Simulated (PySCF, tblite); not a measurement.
# CF3COOSiMe3: infrared bands and NMR shifts

Wanted: the infrared bands and NMR shifts of CF3COOSiMe3 (`C[Si](C)(C)OC(=O)C(F)(F)F`), by calculation.

Programs: tblite 0.8.0 and PySCF 2.14.0, with density-fitted response routines of our own. Each step states its level of theory. These are calculated values for one molecule in the gas phase, unless marked as measured. Atoms count from 0, in the outputs and in this text.

### Step 1. The starting structure

20 atoms, charge 0, multiplicity 1; geometry from: GFN2-xTB.

Bonds of the start (Å): C0–Si1 1.90, Si1–C2 1.90, Si1–C3 1.89, Si1–O4 1.73, O4–C5 1.29, C5–O6 1.20, C5–C7 1.56, C7–F8 1.33, C7–F9 1.34, C7–F10 1.34, C0–H11 1.09, C0–H12 1.09, C0–H13 1.09, C2–H14 1.09, C2–H15 1.09, C2–H16 1.09, C3–H17 1.09, C3–H18 1.08, C3–H19 1.09.

### Step 2. Infrared spectrum with GFN2-xTB

What the job is given:

```
{"job": {"kind": "ir", "xc": "GFN2-xTB", "basis": "xTB"}, "charge": 0, "multiplicity": 1}
C     -1.292047    -1.583583    -0.763963
Si    -0.883429     0.086256     0.043035
C     -0.972225     1.550217    -1.163373
C     -1.755845     0.386062     1.697874
O      0.745584    -0.007777     0.607891
C      1.760640    -0.208745    -0.158201
O      1.773210    -0.361839    -1.344165
C      3.073993    -0.235768     0.684019
F      4.154539    -0.441138    -0.067089
F      3.252853     0.920464     1.338239
F      3.033520    -1.207413     1.606729
H     -0.661003    -1.757565    -1.631877
H     -2.325599    -1.627376    -1.092358
H     -1.131371    -2.406203    -0.071005
H     -0.636112     2.472019    -0.694273
H     -1.984627     1.712547    -1.519137
H     -0.340496     1.374571    -2.030433
H     -1.407044     1.298377     2.172257
H     -2.826690     0.476568     1.554659
H     -1.582997    -0.428996     2.394199
```

**Question.** This job is followed by: GIAO PBE0/pcSseg-1 NMR shielding, non-relativistic, gas phase. What will the session give for the following? strongest single infrared mode (GFN2-xTB); zero-point energy (GFN2-xTB); ¹³C shifts against TMS (PBE0/pcSseg-1, means over atoms taken as alike); ¹H shifts against TMS (PBE0/pcSseg-1, means over atoms taken as alike); ²⁹Si shifts against TMS (PBE0/pcSseg-1); ¹⁷O shifts against H2O (PBE0/pcSseg-1); ¹⁹F shifts against CFCl3 (PBE0/pcSseg-1, means over atoms taken as alike).

As calculated:

```
                                                                 quantity                  value
                                strongest single infrared mode (GFN2-xTB)  1813 cm⁻¹, 494 km/mol
                                             zero-point energy (GFN2-xTB)          86.0 kcal/mol
  ¹³C shifts against TMS (PBE0/pcSseg-1, means over atoms taken as alike)  162.8, 125.2, 0.0 ppm
   ¹H shifts against TMS (PBE0/pcSseg-1, means over atoms taken as alike)               0.46 ppm
                                  ²⁹Si shifts against TMS (PBE0/pcSseg-1)               36.5 ppm
                                   ¹⁷O shifts against H2O (PBE0/pcSseg-1)       436.4, 211.3 ppm
¹⁹F shifts against CFCl3 (PBE0/pcSseg-1, means over atoms taken as alike)              -89.5 ppm
                                 measured, and computed on the same scale  F8 δ -76.7, -89.5 ppm
```

No mode is imaginary among the 54: a minimum at this level. The strongest single mode, at 1813 cm⁻¹, moves mainly C5 and O6. GFN2-xTB is a fitted tight-binding method: band positions and strengths are rough. Its intensities can rank the bands wrongly. At PBE0/pcSseg-1: Shielding is most anisotropic at O6 (span 627 ppm, paramagnetic term -504 ppm). The one measured ¹⁹F shift is missed by -12.8 ppm (computed less measured, unscaled). Vibration, temperature and solvent are missing from the calculation, and it holds one conformer, so part of the miss against the measured shifts is not the functional's.

**Sources of the measured values.**

G. Saielli, R. Bini, A. Bagno, Computational 19F NMR. 2. Organic compounds, RSC Adv. 2014, ESI (exp. from Berger-Braun-Kalinowski 1994 and Everett 1995) reports: ¹⁹F shift of F8, F9, F10 against CFCl3 (phase not stated) -76.7 ppm.

One of the runs behind this, the PBE0/pcSseg-1 NMR shielding run (20 atoms in its input), took 63 s on one thread (processor not recorded).
